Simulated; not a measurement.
# NbCd3: stress in a strained cell

Aim: deform NbCd3 (zz strain of -2 %) and compute stress, forces and field gradients with LAPW, PAW and all-electron datasets made for the crystal.

Method: DFT LDA, scalar-relativistic.

**1. The system as given**

Symmetry: Pm-3m, No. 221, cubic system. The conventional cell has a = 4.215 Å, b = 4.215 Å, c = 4.215 Å, α = 90.00°, β = 90.00°, γ = 90.00°. Nb (site symmetry m-3m) has 12 Cd at 2.98 Å in its first shell of neighbours. Cd (site symmetry 4/mmm) has 4 Nb at 2.98 Å and 8 Cd at 2.98 Å in its first shell of neighbours.

Structure file:

```
CELL_PARAMETERS angstrom
4.21500 0.00000 0.00000
0.00000 4.21500 0.00000
0.00000 0.00000 4.21500
ATOMIC_POSITIONS crystal
Nb 0.00000 0.00000 0.00000
Cd 0.00000 0.50000 0.50000
Cd 0.50000 0.00000 0.50000
Cd 0.50000 0.50000 0.00000
```

Atoms are numbered in the order of the input: Nb1, Cd2, Cd3, Cd4.

**2. The deformed structure**

Space group Pm-3m before, P4/mmm after.

**3. LAPW, all electrons**

Contents of input.yaml:

```yaml
crystal:
  lattice:
    - [4.215, 0.0, 0.0]
    - [0.0, 4.215, 0.0]
    - [0.0, 0.0, 4.1307]
  atoms:
    - { symbol: Nb, position: [0.0, 0.0, 0.0] }
    - { symbol: Cd, position: [0.0, 0.5, 0.5] }
    - { symbol: Cd, position: [0.5, 0.0, 0.5] }
    - { symbol: Cd, position: [0.5, 0.5, 0.0] }
kpoints:
  mp_grid: { grid: [9, 9, 9] }
  band_path:
    path:
      - [0.0, 0.0, 0.0]
      - [0.0, 0.5, 0.0]
      - [0.5, 0.5, 0.0]
      - [0.0, 0.0, 0.0]
      - [0.0, 0.0, 0.5]
      - [0.0, 0.5, 0.5]
      - [0.5, 0.5, 0.5]
      - [0.0, 0.0, 0.5]
      - [0.0, 0.5, 0.0]
    npoints: 5
scf:
  occupations: { method: fermi_dirac, width: 0.08 }
hamiltonian:
  xc: lda
  pseudopotentials: { kind: all_electron, lapw: { basis_error: 0.0005 } }
output:
  forces: true
  stress: true
  eigenvalues: true
```

Started as:

```
dft run input.yaml --threads 1 --pin off --max-ram 4096MiB --backend cpu --events-out ev --progress --plain --runs-dir out
```

The log of the run, shortened:

```text
LAPW: plane waves up to 8.039 Å⁻¹, error target 5.0e-4 eV per atom; small_component_spin mean_spin; Nb in spheres of 1.475 Å, 29 of its electrons in bands, Dirac shells []; Cd in spheres of 1.475 Å, 20 of its electrons in bands, Dirac shells []
[...]
Pseudopotentials: kind: all_electron
Pseudopotential: Nb, LAPW, valence charge 29, Koelling and Harmon's equation, gaussian nucleus
Pseudopotential: Cd, LAPW, valence charge 20, Koelling and Harmon's equation, gaussian nucleus
Functional definition: SPW92
[...]
Crystal: 4 atoms, lattice volume = 73.387 Å³
Basis set: ecut = 246.24521368236873 eV, 627 PW (Γ), exchange–correlation at level 2
Bands: 54, of which v1, the nominal top of the filled ones, is band 45 counted from 1 (44 counted from 0)
Symmetry: 16 space group operations
Space group: P4/mmm (ITA 123), of the structure as read, at distance tolerance 4.2e-5 Å
k-points: 75 of 729
[...]
SCF iter   1: F=—  HF=-560133.840328 eV  |F-HF|=—  |Δ(HF+E_count)|=         —  Δρ=2.40e-2  dr2=4.30e-1  ethr=4.82e-4  ⟨swp⟩=2.8  Hψ=25131  notcnv=0
[...]
the basis was enlarged: its passes take 354.6 KiB over the memory plan, 1 of 1 planned eigensolver slots
[...]
SCF iter  12: F=-560132.956016 eV  HF=-560132.956016 eV  |F-HF|=2.91e-9  |Δ(HF+E_count)|=   1.55e-8  Δρ=1.89e-6  dr2=4.54e-9  ethr=1.61e-10  ⟨swp⟩=2.0  Hψ=11766  notcnv=0
[...]
NSCF: frozen V_eff on 41 k-points
SCF converged after 12 iterations
Free energy (F): -560132.956016 eV
[...]
E sigma→0 (E₀):  -560132.940307 eV
Entropy (-TS):   -0.031419 eV (-7.855 meV/atom)
Fermi energy:    18.562556 eV
[...]
--- Forces (eV/Å), atoms counted from 1 ---
  atom   1  Nb    -0.00000000    -0.00000000     0.00000000
  atom   2  Cd     0.00000000     0.00000000     0.00000000
  atom   3  Cd    -0.00000000     0.00000000     0.00000000
  atom   4  Cd     0.00000000     0.00000000     0.00000000
[...]
--- Stress (GPa, compression-positive) ---
       -0.659694       0.000000       0.000000
        0.000000      -0.659694       0.000000
        0.000000       0.000000       0.844778
  P = ⅓ Tr σ = -0.1582 GPa (-1.582 kbar)
--- Band table (eV; the first three rows and the last of 75) ---
[...]
```

Run time: 2.5 min. Hardware: 1 thread of Arm Neoverse V1, shared host; peak memory 0.83 GiB.

This run gives: pressure -0.16 GPa; no gap.

**4. PAW with frozen cores**

Contents of input.yaml:

```yaml
crystal:
  lattice:
    - [4.215, 0.0, 0.0]
    - [0.0, 4.215, 0.0]
    - [0.0, 0.0, 4.1307]
  atoms:
    - { symbol: Nb, position: [0.0, 0.0, 0.0] }
    - { symbol: Cd, position: [0.0, 0.5, 0.5] }
    - { symbol: Cd, position: [0.5, 0.0, 0.5] }
    - { symbol: Cd, position: [0.5, 0.5, 0.0] }
kpoints:
  mp_grid: { grid: [9, 9, 9] }
scf:
  occupations: { method: fermi_dirac, width: 0.08 }
hamiltonian:
  xc: lda
  pseudopotentials: { kind: paw }
output:
  forces: true
  stress: true
  eigenvalues: true
  efg: { contact_densities: true }
```

Started as:

```
dft run input.yaml --threads 1 --pin off --max-ram 4096MiB --backend cpu --events-out ev --progress --plain --runs-dir out
```

The log of the run, shortened:

```text
Nb, Cd: output.efg is read without spin–orbit coupling, which moves field gradients at and beside such atoms by some per cent and up to a factor of two; PAW files take it under magnetization.noncollinear and magnetization.spin_orbit
[...]
Pseudopotentials: kind: paw
Pseudopotential: Nb, paw, valence charge 13, recommended cutoff 420 eV (normal)
Pseudopotential: Cd, paw, valence charge 20, recommended cutoff 420 eV (normal)
[... 1 set-up line as earlier in the session ...]
[...]
Crystal: 4 atoms, lattice volume = 73.387 Å³
Basis set: ecut = 420 eV, 1401 PW (Γ)
Bands: 44, of which v1, the nominal top of the filled ones, is band 37 counted from 1 (36 counted from 0)
[... 2 set-up lines as earlier in the session ...]
k-points: 75 of 729
[...]
--- Stress (GPa, compression-positive) ---
       -0.671816       0.000000       0.000000
        0.000000      -0.671816       0.000000
        0.000000       0.000000       0.832864
  P = ⅓ Tr σ = -0.1703 GPa (-1.703 kbar)
--- PAW observables at the nuclei: V_zz in 10²¹ V/m², potentials from the cell's mean, atoms counted from 1 ---
  atom   1  Nb V_zz =    -0.876337   η = 0.0000   by run symmetry: allowed
            electrostatic potential = -6143.232408 V   contact ρ = 538554.454417 e/Å³
  atom   2  Cd V_zz =   +11.545840   η = 0.0319   by run symmetry: allowed
            electrostatic potential = -7713.782718 V   contact ρ = 1031768.515009 e/Å³
  atom   3  Cd V_zz =   +11.545840   η = 0.0319   by run symmetry: allowed
            electrostatic potential = -7713.782718 V   contact ρ = 1031768.515009 e/Å³
  atom   4  Cd V_zz =   +11.681281   η = 0.0000   by run symmetry: allowed
            electrostatic potential = -7713.750873 V   contact ρ = 1031767.865935 e/Å³
--- Band table (eV; the first three rows and the last of 75) ---
[...]
```

Wall time 16 s (1 thread of Arm Neoverse V1, shared host); peak memory 0.48 GiB.

This run gives: pressure -0.17 GPa; no gap; Vzz Nb1 -0.88 (η = 0.00), Cd2 11.55 (η = 0.03), Cd4 11.68 (η = 0.00) (10²¹ V/m²).

**5. Datasets made for this crystal**

Edit input.yaml of step 4 so:

```diff
@@ -16,3 +16,3 @@
   xc: lda
-  pseudopotentials: { kind: paw }
+  pseudopotentials: { kind: all_electron, datasets: crystal }
 output:
```

Started as:

```
dft run input.yaml --threads 1 --pin off --max-ram 4096MiB --backend cpu --events-out ev --progress --plain --runs-dir out
```

The log of the run, shortened:

```text
[...]
Nb, Cd: output.efg is read without spin–orbit coupling, which moves field gradients at and beside such atoms by some per cent and up to a factor of two; PAW files take it under magnetization.noncollinear and magnetization.spin_orbit
[...]
[... 1 set-up line as earlier in the session ...]
Pseudopotential: Nb, paw, valence charge 13, recommended cutoff 260 eV (normal), Koelling and Harmon's equation, gaussian nucleus
Pseudopotential: Cd, paw, valence charge 20, recommended cutoff 260 eV (normal), Koelling and Harmon's equation, gaussian nucleus
[... 1 set-up line as earlier in the session ...]
[...]
Crystal: 4 atoms, lattice volume = 73.387 Å³
Basis set: ecut = 260 eV, 723 PW (Γ)
Bands: 44, of which v1, the nominal top of the filled ones, is band 37 counted from 1 (36 counted from 0)
[... 2 set-up lines as earlier in the session ...]
[...]
--- Stress (GPa, compression-positive) ---
       -0.656367       0.000000       0.000000
        0.000000      -0.656367       0.000000
        0.000000       0.000000       0.848415
  P = ⅓ Tr σ = -0.1548 GPa (-1.548 kbar)
--- PAW observables at the nuclei: V_zz in 10²¹ V/m², potentials from the cell's mean, atoms counted from 1 ---
  atom   1  Nb V_zz =    -0.897642   η = 0.0000   by run symmetry: allowed
            electrostatic potential = -6139.175174 V   contact ρ = 538603.473340 e/Å³
  atom   2  Cd V_zz =   +11.910296   η = 0.0315   by run symmetry: allowed
            electrostatic potential = -7709.701439 V   contact ρ = 1031724.694475 e/Å³
  atom   3  Cd V_zz =   +11.910296   η = 0.0315   by run symmetry: allowed
            electrostatic potential = -7709.701439 V   contact ρ = 1031724.694475 e/Å³
  atom   4  Cd V_zz =   +12.038942   η = 0.0000   by run symmetry: allowed
            electrostatic potential = -7709.668309 V   contact ρ = 1031724.041323 e/Å³
--- Band table (eV; the first three rows and the last of 75) ---
[...]
```

It took 53 s on 1 thread of Arm Neoverse V1, shared host; peak memory 0.91 GiB.

Read from it: pressure -0.15 GPa; no gap; Vzz Nb1 -0.90 (η = 0.00), Cd2 11.91 (η = 0.03), Cd4 12.04 (η = 0.00) (10²¹ V/m²).

**6. Stress and forces compared**

Stress (GPa, compression positive):

| method | xx | yy | zz | yz | xz | xy |
| --- | --- | --- | --- | --- | --- | --- |
| LAPW | -0.66 | -0.66 | 0.84 | 0.00 | 0.00 | 0.00 |
| PAW | -0.67 | -0.67 | 0.83 | 0.00 | 0.00 | 0.00 |
| crystal datasets | -0.66 | -0.66 | 0.85 | 0.00 | 0.00 | 0.00 |

```
          method  pressure (GPa)  Vzz Nb1 (10²¹ V/m²)  Vzz Cd2 (10²¹ V/m²)  Vzz Cd4 (10²¹ V/m²)  SCF cycles, by the record's count
            LAPW           -0.16                    –                    –                    –                                 12
             PAW           -0.17                -0.88                11.55                11.68                                  7
crystal datasets           -0.15                -0.90                11.91                12.04                                 11
```

**7. Results**

```
                                 quantity                                              value
                                 pressure  LAPW -0.16, PAW -0.17, crystal datasets -0.15 GPa
largest shear or deviatoric stress (LAPW)                                           1.00 GPa
```

What this shows: The largest part of the stress beyond the pressure is 1.00 GPa in size, in the zz component; the atoms are carried along and not relaxed. No run of the undeformed cell stands beside it, so pressure and stress hold what the given cell had before the change, as far as its symmetry allows. PAW: stress within 0.02 GPa of LAPW. Crystal datasets: stress within 0.01 GPa of LAPW.
